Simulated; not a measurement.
# NbN: stress in a strained cell

NbN is deformed so: equal xy, yz and zx engineering shear strains of -1 %. What stress and forces result, by LAPW, PAW and all-electron datasets made for the crystal?

Method: DFT PBE, scalar-relativistic.

**1. The system as given**

Symmetry: Fm-3m, No. 225, cubic system. Conventional cell: a = 4.389 Å, b = 4.389 Å, c = 4.389 Å, α = 90.00°, β = 90.00°, γ = 90.00°. Around Nb (site symmetry m-3m) lie 6 N at 2.19 Å. N (site symmetry m-3m) is surrounded by 6 Nb at 2.19 Å.

Coordinates:

```
CELL_PARAMETERS angstrom
0.00000 2.19450 2.19450
2.19450 0.00000 2.19450
2.19450 2.19450 0.00000
ATOMIC_POSITIONS crystal
Nb 0.50000 0.50000 0.50000
N 0.00000 0.00000 0.00000
```

Atoms are numbered in the order of the input: Nb1, N2.

**2. After the deformation**

Space group Fm-3m before, R-3m after.

**3. Full-potential LAPW**

The input, input.yaml:

```yaml
crystal:
  lattice:
    - [-0.021945, 2.1835275, 2.1835275]
    - [2.1835275, -0.021945, 2.1835275]
    - [2.1835275, 2.1835275, -0.021945]
  atoms:
    - { symbol: Nb, position: [0.5, 0.5, 0.5] }
    - { symbol: "N", position: [0.0, 0.0, 0.0] }
kpoints:
  mp_grid: { grid: [13, 13, 13] }
  band_path:
    path:
      - [0.0, 0.0, 0.0]
      - [0.5, 0.5, 0.5]
      - [0.2525443832, 0.5, 0.7474556168]
      - [-0.2525443832, 0.2525443832, 0.5]
      - [0.0, 0.0, 0.5]
      - [0.0, 0.0, 0.0]
      - [-0.3762721916, 0.0, 0.3762721916]
      - [0.0, 0.3762721916, 0.6237278084]
      - [0.0, 0.5, 0.5]
    npoints: 5
scf:
  occupations: { method: fermi_dirac, width: 0.08 }
hamiltonian:
  xc: pbe
  pseudopotentials: { kind: all_electron, lapw: { basis_error: 0.00025 } }
output:
  forces: true
  stress: true
  eigenvalues: true
```

Run with:

```bash
dft run input.yaml --threads 1 --pin off --max-ram 3072MiB --backend cpu --events-out ev --progress --plain --runs-dir out
```

Standard output (excerpt; [...] marks lines left out):

```text
LAPW: plane waves up to 9.786 Å⁻¹, error target 2.5e-4 eV per atom; small_component_spin mean_spin; N in spheres of 1.003 Å, 7 of its electrons in bands, Dirac shells []; Nb in spheres of 1.192 Å, 31 of its electrons in bands, Dirac shells []
[...]
Pseudopotentials: kind: all_electron
Pseudopotential: Nb, LAPW, valence charge 31, Koelling and Harmon's equation, gaussian nucleus
Pseudopotential: N, LAPW, valence charge 7, Koelling and Harmon's equation, gaussian nucleus
Functional definition: PBE
[...]
Crystal: 2 atoms, lattice volume = 21.135 Å³
Basis set: ecut = 364.869787663197 eV, 331 PW (Γ), exchange–correlation at level 2
Bands: 23, of which v1, the nominal top of the filled ones, is band 19 counted from 1 (18 counted from 0)
Symmetry: 12 space group operations
Space group: R-3m (ITA 166), of the structure as read, at distance tolerance 2.8e-5 Å
k-points: 231 of 2197
[...]
SCF iter   1: F=—  HF=-105441.183298 eV  |F-HF|=—  |Δ(HF+E_count)|=         —  Δρ=1.66e-1  dr2=7.14e0  ethr=1.88e-2  ⟨swp⟩=2.0  Hψ=64188  notcnv=0
[...]
the basis was enlarged: its passes take 532.1 KiB over the memory plan, 1 of 1 planned eigensolver slots
[...]
SCF iter  10: F=-105437.782212 eV  HF=-105437.782212 eV  |F-HF|=4.93e-8  |Δ(HF+E_count)|=   2.34e-7  Δρ=1.30e-5  dr2=4.82e-8  ethr=1.84e-9  ⟨swp⟩=2.0  Hψ=17449  notcnv=0
[...]
NSCF: frozen V_eff on 41 k-points
SCF converged after 10 iterations
Free energy (F): -105437.782212 eV
[...]
E sigma→0 (E₀):  -105437.773398 eV
Entropy (-TS):   -0.017629 eV (-8.814 meV/atom)
Fermi energy:    22.559684 eV
[...]
--- Forces (eV/Å), atoms counted from 1 ---
  atom   1  Nb    -0.00000000     0.00000000    -0.00000000
  atom   2  N      0.00000000     0.00000000     0.00000000
[...]
--- Stress (GPa, compression-positive) ---
        7.100961       0.913917       0.913917
        0.913917       7.100961       0.913917
        0.913917       0.913917       7.100961
  P = ⅓ Tr σ = 7.1010 GPa (71.010 kbar)
--- Band table (eV; the first three rows and the last of 231) ---
[...]
```

Run time: 43 s. Hardware: 1 thread of Intel Xeon Platinum 8488C (Sapphire Rapids), shared host; peak memory 0.93 GiB.

Result: pressure 7.10 GPa; no gap.

**4. PAW on the default files**

The input, input.yaml:

```yaml
crystal:
  lattice:
    - [-0.021945, 2.1835275, 2.1835275]
    - [2.1835275, -0.021945, 2.1835275]
    - [2.1835275, 2.1835275, -0.021945]
  atoms:
    - { symbol: Nb, position: [0.5, 0.5, 0.5] }
    - { symbol: "N", position: [0.0, 0.0, 0.0] }
kpoints:
  mp_grid: { grid: [13, 13, 13] }
scf:
  occupations: { method: fermi_dirac, width: 0.08 }
hamiltonian:
  xc: pbe
  pseudopotentials: { kind: paw }
output:
  forces: true
  stress: true
  eigenvalues: true
  efg: { contact_densities: true }
  write_density: true
  write_potential: true
  elf: true
  volumetric_format: npy
```

Run with:

```bash
dft run input.yaml --threads 1 --pin off --max-ram 3072MiB --backend cpu --events-out ev --progress --plain --runs-dir out
```

Standard output:

```text
Nb: output.efg is read without spin–orbit coupling, which moves field gradients at and beside such atoms by some per cent and up to a factor of two; PAW files take it under magnetization.noncollinear and magnetization.spin_orbit
Engine: dft
Pseudopotentials: kind: paw
Pseudopotential: Nb, paw, valence charge 13, recommended cutoff 420 eV (normal)
Pseudopotential: N, paw, valence charge 5, recommended cutoff 420 eV (normal)
Functional definition: PBE
  parameter kappa = 0.804
  parameter beta = 0.06672455060314922
  exchange = pbe_x(kappa = kappa, mu = beta*pi^2/3)
  correlation = pbe_c(beta = beta)
Crystal: 2 atoms, lattice volume = 21.135 Å³
Basis set: ecut = 420 eV, 411 PW (Γ), exchange–correlation on 48×48×48 points (8 copies of the dense FFT grid, shifted against one another)
Bands: 13, of which v1, the nominal top of the filled ones, is band 9 counted from 1 (8 counted from 0)
Symmetry: 12 space group operations
Space group: R-3m (ITA 166), of the structure as read, at distance tolerance 2.8e-5 Å
k-points: 231 of 2197
Non-local potential: Nb, projectors of the file, l = 0: 3, l = 1: 2, l = 2: 2, l = 3: 1
Non-local potential: N, projectors of the file, l = 0: 2, l = 1: 2, l = 2: 1
PAW form: soft (Blöchl's): semilocal exchange-correlation on the pseudo side does not see the compensation charge
PAW one-centre angular grid: Nb, 590 points (default); XC on 64 Gauss nodes
PAW one-centre angular grid: N, 110 points (default); XC on 64 Gauss nodes
Initial density: superposition of atomic densities (neutral atoms: chi_scale 0, normalization atom), corrected by the library's trained network
Initial wavefunctions: pseudopotential atomic-orbital guess
Functional: x = pbe(κ = 0.804, μ = 0.2195149727645171), c = pbe(β = 0.06672455060314922)
SCF iter   1: F=—  HF=-4938.211515 eV  |F-HF|=—  |Δ(HF+E_count)|=         —  Δρ=2.07e-3  dr2=4.39e-4  ethr=1.77e-3  ⟨swp⟩=5.1  Hψ=34872  notcnv=0  defer=12
automatic band count: the SCF goes on with 17 bands, as 13 were too few: the levels above may hold too much charge
preconditioner: auto → none  [metal: Δε(μ)=0.048 eV  Ē_g=15.061 eV  σ=0.080 eV  W_gap=0.15  n_scr=8 (ndim 8)  ℏωp=25.5 eV  f_vac=0.000  D(μ)=0.81/eV (n_scr^D=8)  sad-step TF]
SCF iter   2: F=—  HF=-4938.211581 eV  |F-HF|=—  |Δ(HF+E_count)|=   6.67e-5  Δρ=1.22e-3  dr2=1.73e-4  ethr=2.44e-6  ⟨swp⟩=2.5  Hψ=7413  notcnv=0  defer=27
SCF iter   3: F=—  HF=-4938.211665 eV  |F-HF|=—  |Δ(HF+E_count)|=   8.42e-5  Δρ=1.78e-4  dr2=5.89e-6  ethr=9.59e-7  ⟨swp⟩=2.6  Hψ=4660  notcnv=0  defer=27
SCF iter   4: F=—  HF=-4938.211663 eV  |F-HF|=—  |Δ(HF+E_count)|=   2.80e-6  Δρ=3.99e-5  dr2=7.00e-8  ethr=3.27e-8  ⟨swp⟩=2.3  Hψ=5205  notcnv=0  defer=27
iter 5 did not close the SCF: its close was put off for the readings that it lacked (scf_convergence_deferred on its scf_iter line)
SCF iter   5: F=-4938.211663 eV  HF=-4938.211663 eV  |F-HF|=1.59e-9  |Δ(HF+E_count)|=   2.52e-7  Δρ=5.84e-6  dr2=3.26e-9  ethr=3.89e-10  ⟨swp⟩=2.3  Hψ=5048  notcnv=0  defer=27
SCF iter   6: F=-4938.211663 eV  HF=-4938.211663 eV  |F-HF|=2.46e-10  |Δ(HF+E_count)|=  3.12e-10  Δρ=1.67e-6  dr2=3.22e-10  ethr=1.81e-11  ⟨swp⟩=7.0  Hψ=19436  notcnv=0
SCF 1 converged in 6 iterations: F = -4938.211663 eV  dr2 = 3.22e-10
SCF converged after 6 iterations
Free energy (F): -4938.211663 eV
Harris-Foulkes:  -4938.211663 eV  (|F-HF|=2.46e-10)
Internal energy: -4938.193995 eV  (E = F + TS)
E sigma→0 (E₀):  -4938.202829 eV
Entropy (-TS):   -0.017668 eV (-8.834 meV/atom)
Fermi energy:    20.674387 eV
--- Per-component energies (eV) ---
  E_band       = -8.733581
  E_kinetic    = 529.317077
  E_local      = -720.245468  (includes V_loc(G=0)·N_el)
  E_nonlocal   = 163.820292
  E_hartree    = 218.064989
  E_xc         = -237.483360
  E_vxc        = -291.953669  (∫ρ·V_xc dr)
  E_paw        = -3200.130325  (= ΣΔE_a)
  E_vpaw       = -125.801601  (= ΣTr[D̂ρ^β])
  E_aug_tail   = 0.000095  (compensation charges beyond the density's cutoff)
  E_ewald      = -1691.537294
  E_smearing   = -0.017668  (= −TS)
  E_closure    = 0.000000  (closes the sum)
  Σ components = -4938.211663   (vs F -4938.211663, Δ=0.00e0)
--- Forces (eV/Å), atoms counted from 1 ---
  atom   1  Nb    -0.00000000    -0.00000000     0.00000000
  atom   2  N      0.00000000     0.00000000     0.00000000
  max |Σ_I F_I| component: 1.67e-29 eV/Å
--- Stress (GPa, compression-positive) ---
        7.140780       0.906237       0.906237
        0.906237       7.140780       0.906237
        0.906237       0.906237       7.140780
  P = ⅓ Tr σ = 7.1408 GPa (71.408 kbar)
--- PAW observables at the nuclei: V_zz in 10²¹ V/m², potentials from the cell's mean, atoms counted from 1 ---
  atom   1  Nb V_zz =    -0.039322   η = 0.0000   by run symmetry: allowed
            electrostatic potential = -6145.610598 V   contact ρ = 540902.552592 e/Å³
  atom   2  N  V_zz =    -0.081659   η = 0.0000   by run symmetry: allowed
            electrostatic potential = -526.305409 V   contact ρ = 1414.454790 e/Å³
--- Band table (eV; the first three rows and the last of 231) ---
  k-point 0: bands = ["-35.7074", "-11.3808", "-11.3808", "-11.3466", "3.0362", "17.2982", "17.2982", "17.3788", "18.5830", "18.5830", "18.7968", "20.5394", "20.5394", "23.9302", "30.0431", "43.3262", "43.3262"]
  k-point 1: bands = ["-35.6998", "-11.4443", "-11.3856", "-11.3550", "3.1658", "16.6252", "16.7706", "16.8614", "18.8077", "18.9210", "19.0344", "21.1268", "21.1289", "24.2759", "30.4238", "42.0446", "42.5427"]
  k-point 2: bands = ["-35.6784", "-11.6229", "-11.3989", "-11.3715", "3.5291", "15.4080", "15.8484", "15.9562", "19.2722", "19.4144", "19.4953", "22.4057", "22.4107", "25.1227", "31.4103", "40.0151", "40.6498"]
  k-point 230: bands = ["-35.5583", "-12.4175", "-11.5238", "-11.4904", "5.5051", "11.6629", "13.5612", "13.6266", "21.9131", "22.1733", "22.6078", "25.6108", "27.4259", "27.5106", "33.0042", "33.3394", "33.9086"]
```

It took 5.4 s on 1 thread of Intel Xeon Platinum 8488C (Sapphire Rapids), shared host; peak memory 0.44 GiB.

Result: pressure 7.14 GPa; no gap; Vzz Nb1 -0.04 (η = 0.00), N2 -0.08 (η = 0.00) (10²¹ V/m²).

The fields are shown in the conventional cell of this run's space group, carried over from its grid by interpolation.

Density in a lattice plane of the grid's cell (edges 3.12 and 7.53 Å, at 0.000 of the third edge), which holds Nb and N.

Ten even steps from '0' (0.15 e/Å³) to '9' (5.08 e/Å³):
```
5410000014
1100000001
0000111000
0000010000
0000000000
0000000000
0000000000
3210000012
9840000048
8961000169
9840000048
3210000012
0000000000
0000000000
0000000000
0000010000
0000111000
1100000001
5410000014
6620000026
```
Columns run along the first of these edges and rows up along the second, over one cell in 10 and 20 even steps from the bottom left corner. Atoms in the plane (fractional): Nb at (0.00, 0.50), N at (0.00, 0.00).

ELF in the same plane.

Ten even steps from '0' (0.01) to '9' (0.79):
```
7995212599
9952232259
5422454224
2211232112
2222222222
1224565422
2224787422
8732464237
8983232389
0694121496
8983232389
8732464237
2224787422
1224565422
2222222222
2211232112
5422454224
9952232259
7995212599
0597323795
```
Columns run along the first of these edges and rows up along the second, over one cell in 10 and 20 even steps from the bottom left corner. Atoms in the plane (fractional): Nb at (0.00, 0.50), N at (0.00, 0.00).

Both are smooth fields of the valence electrons: close to the nuclei they are not physical.

Outside the cores ELF peaks at 0.81 in the shell around N, 0.6 Å from N.

**5. Datasets made for this crystal**

input.yaml: that of step 4 with these lines changed.

```diff
@@ -14,3 +14,3 @@
   xc: pbe
-  pseudopotentials: { kind: paw }
+  pseudopotentials: { kind: all_electron, datasets: crystal }
 output:
@@ -20,5 +20 @@
   efg: { contact_densities: true }
-  write_density: true
-  write_potential: true
-  elf: true
-  volumetric_format: npy
```

Run with:

```bash
dft run input.yaml --threads 1 --pin off --max-ram 3072MiB --backend cpu --events-out ev --progress --plain --runs-dir out
```

Standard output (excerpt; [...] marks lines left out):

```text
[...]
band count auto-derived: 15 (N_el = 18.0; filled up to band 9; 13 by the electrons, moments and atoms)
Nb: output.efg is read without spin–orbit coupling, which moves field gradients at and beside such atoms by some per cent and up to a factor of two; PAW files take it under magnetization.noncollinear and magnetization.spin_orbit
[...]
Pseudopotentials: kind: all_electron
Pseudopotential: Nb, paw, valence charge 13, recommended cutoff 360 eV (normal), Koelling and Harmon's equation, gaussian nucleus
Pseudopotential: N, paw, valence charge 5, recommended cutoff 360 eV (normal), Koelling and Harmon's equation, gaussian nucleus
Functional definition: PBE
[...]
Crystal: 2 atoms, lattice volume = 21.135 Å³
Basis set: ecut = 360 eV, 331 PW (Γ), exchange–correlation on 40×40×40 points (8 copies of the dense FFT grid, shifted against one another)
[...]
--- Forces (eV/Å), atoms counted from 1 ---
  atom   1  Nb     0.00000000    -0.00000000     0.00000000
  atom   2  N      0.00000000     0.00000000     0.00000000
[...]
--- Stress (GPa, compression-positive) ---
        7.100964       0.913887       0.913887
        0.913887       7.100964       0.913887
        0.913887       0.913887       7.100964
  P = ⅓ Tr σ = 7.1010 GPa (71.010 kbar)
--- PAW observables at the nuclei: V_zz in 10²¹ V/m², potentials from the cell's mean, atoms counted from 1 ---
  atom   1  Nb V_zz =    -0.039192   η = 0.0000   by run symmetry: allowed
            electrostatic potential = -6145.675713 V   contact ρ = 540962.395336 e/Å³
  atom   2  N  V_zz =    -0.080998   η = 0.0000   by run symmetry: allowed
            electrostatic potential = -526.343125 V   contact ρ = 1414.716806 e/Å³
--- Band table (eV; the first three rows and the last of 231) ---
  k-point 0: bands = ["-33.8240", "-9.4952", "-9.4952", "-9.4610", "4.9242", "19.1826", "19.1826", "19.2636", "20.4662", "20.4662", "20.6801", "22.4203", "22.4203", "25.8281"]
[...]
```

Wall time 16 s (1 thread of Intel Xeon Platinum 8488C (Sapphire Rapids), shared host); peak memory 0.64 GiB.

Result: pressure 7.10 GPa; no gap; Vzz Nb1 -0.04 (η = 0.00), N2 -0.08 (η = 0.00) (10²¹ V/m²).

**6. Stress and forces compared**

Stress (GPa, compression positive):

```csv
method,xx,yy,zz,yz,xz,xy
LAPW,7.10,7.10,7.10,0.91,0.91,0.91
PAW,7.14,7.14,7.14,0.91,0.91,0.91
crystal datasets,7.10,7.10,7.10,0.91,0.91,0.91
```

| method | pressure (GPa) | Vzz Nb1 (10²¹ V/m²) | Vzz N2 (10²¹ V/m²) | SCF cycles, all passes |
| --- | --- | --- | --- | --- |
| LAPW | 7.10 | – | – | 10 |
| PAW | 7.14 | -0.04 | -0.08 | 6 |
| crystal datasets | 7.10 | -0.04 | -0.08 | 8 |

**7. Outcome**

| quantity | value |
| --- | --- |
| pressure | LAPW 7.10, PAW 7.14, crystal datasets 7.10 GPa |
| largest shear or deviatoric stress (LAPW) | 0.91 GPa |

The largest part of the stress beyond the pressure is 0.91 GPa in size; the atoms are carried along and not relaxed. No run of the undeformed cell stands beside it, so the pressure holds what the given cell had before the change. PAW: stress within 0.04 GPa of LAPW. Crystal datasets: stress within 0.01 GPa of LAPW.
